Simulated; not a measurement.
Geometry optimisation, DFT PBE, scalar-relativistic, plane waves, PAW.

The input (input.yaml):

```yaml
crystal:
  lattice:
    - [-3.048, -5.279291, 0.0]
    - [4.572, -2.639645, 0.0]
    - [0.0, 0.0, 4.918]
  atoms:
    - { symbol: Ta, position: [0.75, 0.5, 0.0] }
    - { symbol: Ta, position: [0.75, 0.5, 0.5] }
    - { symbol: "N", position: [0.5, 0.3333333, 0.25] }
    - { symbol: "N", position: [0.5, 0.6666667, 0.75] }
    - { symbol: Ta, position: [0.5, 0.0, 0.0] }
    - { symbol: Ta, position: [0.5, 0.0, 0.5] }
    - { symbol: "N", position: [0.25, 0.8333333, 0.25] }
    - { symbol: "N", position: [0.25, 0.1666667, 0.75] }
    - { symbol: Ta, position: [0.25, 0.5, 0.0] }
    - { symbol: Ta, position: [0.25, 0.5, 0.5] }
    - { symbol: "N", position: [0.0, 0.3333333, 0.25] }
    - { symbol: "N", position: [0.0, 0.6666667, 0.75] }
    - { symbol: Ta, position: [0.0, 0.0, 0.0] }
    - { symbol: Ta, position: [0.0, 0.0, 0.5] }
    - { symbol: "N", position: [0.75, 0.8333333, 0.25] }
    - { symbol: "N", position: [0.75, 0.1666667, 0.75] }
    - { symbol: Cu, position: [0.2489162, 0.1604359, 0.133014] }
basis:
  ecutwfc: 420.0
kpoints:
  mp_grid: { grid: [3, 3, 4] }
hamiltonian:
  xc: pbe
  pseudopotentials: { kind: paw, paw: { folder: soft_1 } }
scf:
  occupations: { method: fermi_dirac, width: 0.15 }
  lower_state_search: "off"
relax:
  f_tol: 0.03
  max_steps: 60
  adjacent_minimum: "off"
```

Launched with:

```bash
$ dft run input.yaml --threads 4 --pin off --max-ram 10240MiB --backend cpu --events-out ev --progress --plain --runs-dir out
```

Problem. Where does it end, and by what steps?

Solution. It converged. Limits of this set-up: coarse k mesh, odd electron count without spin, a small cell, in which the defect meets its images, a typed lattice constant that wasn't relaxed here. After 8 steps the energy has fallen by 11.160 eV; Ta9 moved furthest, 0.37 Å. The start is strongly strained (largest force component 19 eV/Å).

```tsv
step	energy less start (eV)	largest force component (eV/Å)	accepted
0	0.0000	19.048	yes
1	-7.9526	5.331	yes
2	-9.9933	1.485	yes
3	-10.0627	5.308	yes
4	-10.9974	1.106	yes
5	-10.9825	1.029	no
6	-11.1510	0.254	yes
7	-11.1583	0.115	yes
8	-11.1595	0.028	yes
```

```xyz
17
Lattice="-3.0480 -5.2793 0.0000 4.5720 -2.6396 0.0000 0.0000 0.0000 4.9180" Properties=species:S:1:pos:R:3
Ta 0.124 -5.350 -0.057
Ta -0.206 -5.160 2.418
N 0.057 -3.637 1.060
N 1.490 -4.410 3.495
Ta -1.863 -2.679 0.017
Ta -1.393 -2.740 2.511
N 3.016 -3.500 1.403
N -0.021 -1.747 3.800
Ta 1.840 -2.822 -0.086
Ta 1.418 -2.578 2.448
N 1.655 -0.870 1.060
N 3.041 -1.724 3.495
Ta -0.135 0.314 0.017
Ta 0.153 -0.062 2.511
N 1.445 -6.113 1.455
N -1.527 -4.397 3.823
Cu 0.025 -1.773 0.793
```

Whether the end is a true minimum wasn't checked by a vibrational analysis.

Run time: 32 s on 4 threads of Intel(R) Xeon(R) 6975P-C (Granite Rapids) (shared host), peak memory 0.81 GiB.
